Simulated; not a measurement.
# Al2Ag3: reference runs

Reference runs on Al2Ag3: the cell as given.

Program: an electronic-structure code. These are calculated values, not measurements. Logs are shortened: lines on timing, memory, paths and dates and some standing lists are left out, and cuts for length are marked.

### Step 1. The cell of the first run

The cell holds a slab with vacuum, 5 atoms: a = 2.926 Å, b = 2.926 Å, c = 23.855 Å, α = 90.00°, β = 90.00°, γ = 120.00°.

### Step 2. Single point, PBE (the (0 0 1) slab of AlAg, cut from the database cell, not relaxed)

input.yaml

```yaml
crystal:
  lattice:
    - [2.9263865524, 0.0, 0.0]
    - [-1.4631932762, 2.5343250957, 0.0]
    - [0.0, 0.0, 23.85520886]
  atoms:
    - { symbol: Ag, position: [0.66666667, 0.33333334, 0.3143967443] }
    - { symbol: Al, position: [0.0, 0.0, 0.4071983721] }
    - { symbol: Ag, position: [0.66666667, 0.33333334, 0.5] }
    - { symbol: Al, position: [0.0, 0.0, 0.5928016279] }
    - { symbol: Ag, position: [0.66666667, 0.33333334, 0.6856032557] }
hamiltonian:
  xc: pbe
  pseudopotentials: { kind: paw }
kpoints:
  mp_grid: { grid: [10, 10, 1] }
scf:
  occupations: { method: fermi_dirac, width: 0.05 }
output:
  forces: true
  eigenvalues: true
efield:
  axis: 3
  dipole_correction: true
  ramp_width: 0.04
```

Potentials or basis: built-in PAW.

The run is started by

```
$ dft run input.yaml --threads 4 --pin off --max-ram 11264MiB --backend cpu --events-out ev --progress --plain --runs-dir out
```

What it wrote:

```text
Warning: RAYON_NUM_THREADS=4 ignored (pool sized by the plan → 4); use --threads N
Engine: dft, x86_64-unknown-linux-gnu
Pseudopotentials: kind: paw
Pseudopotential: Ag, paw, valence charge 19, recommended cutoff 420 eV (normal), Ag.paw
Pseudopotential: Al, paw, valence charge 3, recommended cutoff 420 eV (normal), Al.paw
Functional definition: PBE
  parameter kappa = 0.804
  parameter beta = 0.06672455060314922
  exchange = pbe_x(kappa = kappa, mu = beta*pi^2/3)
  correlation = pbe_c(beta = beta)
Crystal: 5 atoms, lattice volume = 176.920 Å³
Basis set: ecut = 420 eV, 3427 PW (Γ), exchange–correlation on 40×40×320 points (8 copies of the dense FFT grid, shifted against one another)
Bands: 38, of which v1, the nominal top of the filled ones, is band 32 counted from 1 (31 counted from 0)
Symmetry: 6 space group operations
k-points: 14 of 100 (time reversal used)
Non-local potential: Ag, projectors of the file, l = 0: 3, l = 1: 2, l = 2: 2, l = 3: 1
Non-local potential: Al, projectors of the file, l = 0: 2, l = 1: 2, l = 2: 1
PAW form: soft (Blöchl's): semilocal exchange-correlation on the pseudo side does not see the compensation charge
PAW one-centre angular grid: Ag, 590 points (default); XC on 64 Gauss nodes
PAW one-centre angular grid: Al, 110 points (default); XC on 64 Gauss nodes
Initial density: superposition of atomic densities (neutral atoms: chi_scale 0, normalization atom), corrected by the library's trained network
Initial wavefunctions: pseudopotential atomic-orbital guess
Functional: x = pbe(κ = 0.804, μ = 0.2195149727645171), c = pbe(β = 0.06672455060314922)
SCF iter   1: F=—  HF=-23846.168480 eV  |F-HF|=—  |Δ(HF+E_count)|=         —  Δρ=2.10e-3  dr2=8.20e-2  ethr=1.77e-3  p=0.000 e·Å  D=1.39e-13 V/Å  ΔV_dip=-0.00 eV  dr2_dipole=1.23e-7  V_vac-E_F(+/−)=4.86/4.86 eV  ⟨swp⟩=9.1  Hψ=2516  notcnv=0  defer=1
efield: sawtooth ramp at fractional position 0.9800 (placed from the atoms, in the widest stretch of the axis that holds none; the zero of the levels goes with the place), width 0.0400; the density the first Hamiltonian is built on has a dipole p = 0.000 e·Å; the dipole correction subtracts the counter field D = 1.39e-13 V/Å, which shifts the + side's vacuum level by -0.00 eV against the − side's; the planar-averaged density in the ramp window peaks in size at 3.9e-6 e/Å³
preconditioner: auto → LDOS  [insulator: Δε(μ)=0.164 eV  Ē_g=8.036 eV  σ=0.050 eV  W_gap=0.52  n_scr=16 (ndim 8)  ℏωp=17.4 eV  f_vac=0.480  D(μ)=1.59/eV (n_scr^D=8)  ε∞_Penn≈5.7  β→1.0]
SCF iter   2: F=—  HF=-23846.170991 eV  |F-HF|=—  |Δ(HF+E_count)|=   2.51e-3  Δρ=1.73e-3  dr2=1.66e-2  ethr=1.30e-4  p=0.000 e·Å  D=1.25e-5 V/Å  ΔV_dip=-0.00 eV  dr2_dipole=1.15e-6  V_vac-E_F(+/−)=4.56/4.56 eV  ⟨swp⟩=3.3  Hψ=1079  notcnv=0  defer=17
SCF iter   3: F=—  HF=-23846.169528 eV  |F-HF|=—  |Δ(HF+E_count)|=   1.46e-3  Δρ=9.19e-4  dr2=2.34e-3  ethr=2.64e-5  p=-0.000 e·Å  D=-2.15e-5 V/Å  ΔV_dip=0.00 eV  dr2_dipole=4.30e-8  V_vac-E_F(+/−)=4.66/4.66 eV  ⟨swp⟩=2.0  Hψ=811  notcnv=0  defer=17
SCF iter   4: F=—  HF=-23846.169071 eV  |F-HF|=—  |Δ(HF+E_count)|=   4.57e-4  Δρ=1.14e-4  dr2=3.88e-5  ethr=3.71e-6  p=-0.000 e·Å  D=-5.90e-6 V/Å  ΔV_dip=0.00 eV  dr2_dipole=5.17e-9  V_vac-E_F(+/−)=4.63/4.63 eV  ⟨swp⟩=2.1  Hψ=786  notcnv=0  defer=17
SCF iter   5: F=—  HF=-23846.169012 eV  |F-HF|=—  |Δ(HF+E_count)|=   5.87e-5  Δρ=4.51e-5  dr2=3.28e-6  ethr=6.16e-8  p=-0.000 e·Å  D=-9.30e-7 V/Å  ΔV_dip=0.00 eV  dr2_dipole=5.54e-10  V_vac-E_F(+/−)=4.63/4.63 eV  ⟨swp⟩=2.2  Hψ=949  notcnv=0  defer=17
SCF iter   6: F=—  HF=-23846.169012 eV  |F-HF|=—  |Δ(HF+E_count)|=   3.43e-7  Δρ=1.08e-5  dr2=3.35e-7  ethr=5.21e-9  p=0.000 e·Å  D=5.67e-7 V/Å  ΔV_dip=-0.00 eV  dr2_dipole=4.50e-12  V_vac-E_F(+/−)=4.63/4.63 eV  ⟨swp⟩=2.0  Hψ=933  notcnv=0  defer=17
SCF iter   7: F=-23846.169012 eV  HF=-23846.169012 eV  |F-HF|=2.05e-8  |Δ(HF+E_count)|=   1.13e-7  Δρ=3.55e-6  dr2=1.98e-8  ethr=1.59e-10  p=-0.000 e·Å  D=-3.19e-7 V/Å  ΔV_dip=0.00 eV  dr2_dipole=4.09e-11  V_vac-E_F(+/−)=4.63/4.63 eV  ⟨swp⟩=11.5  Hψ=2434  notcnv=0
SCF 1 converged in 7 iterations: F = -23846.169012 eV  dr2 = 1.98e-8
SCF converged after 7 iterations
Free energy (F): -23846.169012 eV
Harris-Foulkes:  -23846.169012 eV  (|F-HF|=2.05e-8)
Internal energy: -23846.154156 eV  (E = F + TS)
E sigma→0 (E₀):  -23846.161584 eV
Entropy (-TS):   -0.014856 eV (-2.971 meV/atom)
Fermi energy:    4.248187 eV
Dipole field:    D = 0.000009 V/Å  (p = 0.000009 e·Å, saw-weighted, corrected)
Work function:   Φ+ = 4.6254 eV   Φ− = 4.6256 eV
Levels:          The Fermi level and band energies are counted from a zero that moves with the ramp; work functions are not
--- Per-component energies (eV) ---
  E_band       = -1475.584815
  E_kinetic    = 1625.137511
  E_local      = -55354.570304  (includes V_loc(G=0)·N_el)
  E_nonlocal   = 258.265143
  E_hartree    = 26998.158106
  E_xc         = -633.625595
  E_vxc        = -762.000917  (∫ρ·V_xc dr)
  E_paw        = -12638.626923  (= ΣΔE_a)
  E_vpaw       = -1238.722600  (= ΣTr[D̂ρ^β])
  E_aug_tail   = 0.000956  (compensation charges beyond the density's cutoff)
  E_efield     = 0.000000  (sawtooth field / dipole correction)
  E_vefield    = 0.000000  (∫n·V_field dr)
  E_ewald      = 15899.106950
  E_smearing   = -0.014856  (= −TS)
  E_closure    = 0.000000  (closes the sum)
  Σ components = -23846.169012   (vs F -23846.169012, Δ=0.00e0)
--- Forces (eV/Å), atoms counted from 1 ---
  atom   1  Ag     0.00000000     0.00000000     0.05107726
  atom   2  Al    -0.00000000    -0.00000000    -0.22865613
  atom   3  Ag     0.00000000     0.00000000    -0.00000063
  atom   4  Al    -0.00000000    -0.00000000     0.22865685
  atom   5  Ag     0.00000000     0.00000000    -0.05107362
  max |Σ_I F_I| component: 3.72e-6 eV/Å
--- Band table (eV; the first three rows and the last of 14) ---
  k-point 0: bands = ["-88.7121", "-87.9171", "-87.9171", "-52.2571", "-52.0820", "-52.0820", "-51.4129", "-51.4129", "-51.3239", "-51.3239", "-51.3239", "-51.3239", "-5.7474", "-5.0128", "-2.8968", "-2.0840", "-1.9362", "-1.2278", "-1.2278", "-1.0505", "-0.4806", "-0.4806", "-0.4801", "-0.4801", "-0.4787", "-0.4787", "-0.0070", "0.3840", "0.3840", "0.3842", "0.3842", "2.5168", "3.4264", "6.7585", "8.3693", "8.6726", "9.8796", "10.1487"]
  k-point 1: bands = ["-88.7113", "-87.9162", "-87.9162", "-52.2559", "-52.0922", "-52.0846", "-51.4117", "-51.4117", "-51.3341", "-51.3341", "-51.3265", "-51.3265", "-5.5185", "-4.8147", "-2.6683", "-1.9111", "-1.7524", "-1.3062", "-1.0956", "-0.9897", "-0.7894", "-0.5540", "-0.5530", "-0.5119", "-0.3495", "-0.3495", "0.1819", "0.2237", "0.3553", "0.3555", "0.3832", "2.7752", "3.8140", "6.9907", "8.5914", "8.9109", "10.1252", "10.3795"]
  k-point 2: bands = ["-88.7089", "-87.9139", "-87.9139", "-52.2527", "-52.1188", "-52.0914", "-51.4086", "-51.4086", "-51.3608", "-51.3608", "-51.3333", "-51.3333", "-4.8558", "-4.2541", "-2.2034", "-1.5307", "-1.4850", "-1.3586", "-1.1172", "-0.8805", "-0.7327", "-0.6058", "-0.5964", "-0.5893", "-0.1197", "0.0056", "0.0057", "0.0072", "0.2837", "0.2841", "1.0283", "3.4367", "4.7950", "7.6327", "9.1658", "9.5024", "9.7260", "9.8751"]
  k-point 13: bands = ["-88.7018", "-87.9067", "-87.9067", "-52.2429", "-52.1656", "-52.1459", "-51.4076", "-51.4076", "-51.3991", "-51.3991", "-51.3879", "-51.3879", "-2.1643", "-1.6903", "-1.6354", "-1.5068", "-1.2516", "-1.1603", "-1.0533", "-0.8434", "-0.8418", "-0.4447", "-0.4420", "-0.3396", "-0.2462", "-0.1716", "-0.0913", "2.2895", "2.4447", "3.8376", "4.1936", "4.2358", "5.0776", "5.5728", "7.0539", "7.7951", "8.3307", "9.1220"]
```

Run time: 2.5 s. Hardware: 4 threads of Intel Xeon Platinum 8375C at 2.90GHz (Ice Lake), shared host; peak memory 0.51 GiB.

What came out:

```
Free energy                     : -23846.1690 eV
Largest force                   : 0.229 eV/Å
Band gap on the k mesh          : none (metal or under the smearing width)
Work function of the upper face : 4.63 eV
Work function of the lower face : 4.63 eV
Dipole across the slab          : 0.000 e·Å
```

Forces in eV/Å, atoms in the order of the input:
```
Ag   0.000  0.000  0.051
Al   0.000  0.000 -0.229
Ag   0.000  0.000  0.000
Al   0.000  0.000  0.229
Ag   0.000  0.000 -0.051
```

Levels at points of the mesh, in eV from the Fermi level:
```csv
k point,band 29,band 30,band 31,band 32,band 33,band 34,band 35,band 36
"(0.00, 0.00, 0.00)",-3.86,-3.86,-3.86,-1.73,-0.82,2.51,4.12,4.42
"(0.00, -0.50, 0.00)",-2.54,-1.83,-1.76,-0.45,1.64,1.79,2.52,3.46
```
